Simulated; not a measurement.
# InAs: the cost of one run

Program: an electronic-structure code. Level of theory: DFT PBE, scalar-relativistic, plane waves, PAW. These are calculated values, not measurements.

## 1. The system as given

The structure is hexagonal, space group P6_3mc (No. 186). The conventional cell has a = 4.311 Å, b = 4.311 Å, c = 7.089 Å, α = 90.00°, β = 90.00°, γ = 120.00°. Around In (site symmetry 3m) lie 4 As at 2.64 to 2.65 Å. As (site symmetry 3m) is surrounded by 4 In at 2.64 to 2.65 Å.

Structure file:

```cif
data_structure
_symmetry_space_group_name_H-M 'P 1'
_symmetry_Int_Tables_number 1
_cell_length_a 10.2964
_cell_length_b 10.2964
_cell_length_c 14.7494
_cell_angle_alpha 109.323
_cell_angle_beta 109.323
_cell_angle_gamma 92.981
_cell_volume 1369.37
loop_
_atom_site_label
_atom_site_type_symbol
_atom_site_fract_x
_atom_site_fract_y
_atom_site_fract_z
_atom_site_occupancy
In1 In 0.41696 0.08363 0.00000 1
In2 In 0.91696 0.58363 0.00000 1
In3 In 0.75029 0.91696 0.16667 1
In4 In 0.25029 0.41696 0.16667 1
In5 In 0.08363 0.75029 0.33333 1
In6 In 0.58363 0.25029 0.33333 1
In7 In 0.41696 0.58363 0.50000 1
In8 In 0.91696 0.08363 0.50000 1
In9 In 0.75029 0.41696 0.66667 1
In10 In 0.25029 0.91696 0.66667 1
In11 In 0.08363 0.25029 0.83333 1
In12 In 0.58363 0.75029 0.83333 1
In13 In 0.83363 0.16696 0.00000 1
In14 In 0.33363 0.66696 0.00000 1
In15 In 0.16696 0.00029 0.16667 1
In16 In 0.66696 0.50029 0.16667 1
In17 In 0.50029 0.83363 0.33333 1
In18 In 0.00029 0.33363 0.33333 1
In19 In 0.83363 0.66696 0.50000 1
In20 In 0.33363 0.16696 0.50000 1
In21 In 0.16696 0.50029 0.66667 1
In22 In 0.66696 0.00029 0.66667 1
In23 In 0.50029 0.33363 0.83333 1
In24 In 0.00029 0.83363 0.83333 1
As1 As 0.60412 0.27079 0.00000 1
As2 As 0.10412 0.77079 0.00000 1
As3 As 0.93746 0.10412 0.16667 1
As4 As 0.43746 0.60412 0.16667 1
As5 As 0.27079 0.93746 0.33333 1
As6 As 0.77079 0.43746 0.33333 1
As7 As 0.60412 0.77079 0.50000 1
As8 As 0.10412 0.27079 0.50000 1
As9 As 0.93746 0.60412 0.66667 1
As10 As 0.43746 0.10412 0.66667 1
As11 As 0.27079 0.43746 0.83333 1
As12 As 0.77079 0.93746 0.83333 1
As13 As 0.02079 0.35412 0.00000 1
As14 As 0.52079 0.85412 0.00000 1
As15 As 0.35412 0.18746 0.16667 1
As16 As 0.85412 0.68746 0.16667 1
As17 As 0.68746 0.02079 0.33333 1
As18 As 0.18746 0.52079 0.33333 1
As19 As 0.02079 0.85412 0.50000 1
As20 As 0.52079 0.35412 0.50000 1
As21 As 0.35412 0.68746 0.66667 1
As22 As 0.85412 0.18746 0.66667 1
As23 As 0.68746 0.52079 0.83333 1
As24 As 0.18746 0.02079 0.83333 1
```

The runs take a perfect supercell of 48 atoms; the defect goes to fractional position (0.417, 0.084, 0.000).

## 2. The perfect supercell

File input.yaml:

```yaml
crystal:
  lattice:
    - [-6.4671, 3.733782, 7.088786]
    - [6.4671, -3.733782, 7.088786]
    - [6.4671, 11.201345, -7.088785]
  atoms:
    - { symbol: In, position: [0.416961, 0.083627, 0.0] }
    - { symbol: In, position: [0.916961, 0.583627, 0.0] }
    - { symbol: In, position: [0.750294, 0.91696, 0.166667] }
    - { symbol: In, position: [0.250294, 0.41696, 0.166667] }
    - { symbol: In, position: [0.083628, 0.750294, 0.333333] }
    - { symbol: In, position: [0.583628, 0.250294, 0.333333] }
    - { symbol: In, position: [0.416961, 0.583627, 0.5] }
    - { symbol: In, position: [0.916961, 0.083627, 0.5] }
    - { symbol: In, position: [0.750294, 0.41696, 0.666667] }
    - { symbol: In, position: [0.250294, 0.91696, 0.666667] }
    - { symbol: In, position: [0.083628, 0.250294, 0.833333] }
    - { symbol: In, position: [0.583628, 0.750294, 0.833333] }
    - { symbol: In, position: [0.833627, 0.166961, 0.0] }
    - { symbol: In, position: [0.333627, 0.666961, 0.0] }
    - { symbol: In, position: [0.16696, 0.000294, 0.166667] }
    - { symbol: In, position: [0.66696, 0.500294, 0.166667] }
    - { symbol: In, position: [0.500294, 0.833628, 0.333333] }
    - { symbol: In, position: [0.000294, 0.333628, 0.333333] }
    - { symbol: In, position: [0.833627, 0.666961, 0.5] }
    - { symbol: In, position: [0.333627, 0.166961, 0.5] }
    - { symbol: In, position: [0.16696, 0.500294, 0.666667] }
    - { symbol: In, position: [0.66696, 0.000294, 0.666667] }
    - { symbol: In, position: [0.500294, 0.333628, 0.833333] }
    - { symbol: In, position: [0.000294, 0.833628, 0.833333] }
    - { symbol: As, position: [0.604123, 0.270789, 0.0] }
    - { symbol: As, position: [0.104123, 0.770789, 0.0] }
    - { symbol: As, position: [0.937456, 0.104122, 0.166667] }
    - { symbol: As, position: [0.437456, 0.604122, 0.166667] }
    - { symbol: As, position: [0.27079, 0.937456, 0.333333] }
    - { symbol: As, position: [0.77079, 0.437456, 0.333333] }
    - { symbol: As, position: [0.604123, 0.770789, 0.5] }
    - { symbol: As, position: [0.104123, 0.270789, 0.5] }
    - { symbol: As, position: [0.937456, 0.604122, 0.666667] }
    - { symbol: As, position: [0.437456, 0.104122, 0.666667] }
    - { symbol: As, position: [0.27079, 0.437456, 0.833333] }
    - { symbol: As, position: [0.77079, 0.937456, 0.833333] }
    - { symbol: As, position: [0.020789, 0.354123, 0.0] }
    - { symbol: As, position: [0.520789, 0.854123, 0.0] }
    - { symbol: As, position: [0.354122, 0.187456, 0.166667] }
    - { symbol: As, position: [0.854122, 0.687456, 0.166667] }
    - { symbol: As, position: [0.687456, 0.02079, 0.333333] }
    - { symbol: As, position: [0.187456, 0.52079, 0.333333] }
    - { symbol: As, position: [0.020789, 0.854123, 0.5] }
    - { symbol: As, position: [0.520789, 0.354123, 0.5] }
    - { symbol: As, position: [0.354122, 0.687456, 0.666667] }
    - { symbol: As, position: [0.854122, 0.187456, 0.666667] }
    - { symbol: As, position: [0.687456, 0.52079, 0.833333] }
    - { symbol: As, position: [0.187456, 0.02079, 0.833333] }
basis:
  ecutwfc: 420
  fft_grid_basis: typed
kpoints:
  mp_grid: { grid: [1, 1, 1] }
hamiltonian:
  xc: pbe
  pseudopotentials: { kind: paw }
scf:
  occupations: { method: gaussian, width: 0.05 }
output:
  forces: true
  stress: false
  eigenvalues: true
  bader: false
  write_density: true
  volumetric_format: npy
```

On the command line:

```
dft run input.yaml --threads 8 --pin off --max-ram 16384MiB --backend cpu --events-out ev --progress --plain --runs-dir out
```

**Question.** How long does this run take on 8 threads of Arm Neoverse V1, shared host, and how much memory does it need?

About 8.4 s, with a peak of 1.8 GiB.
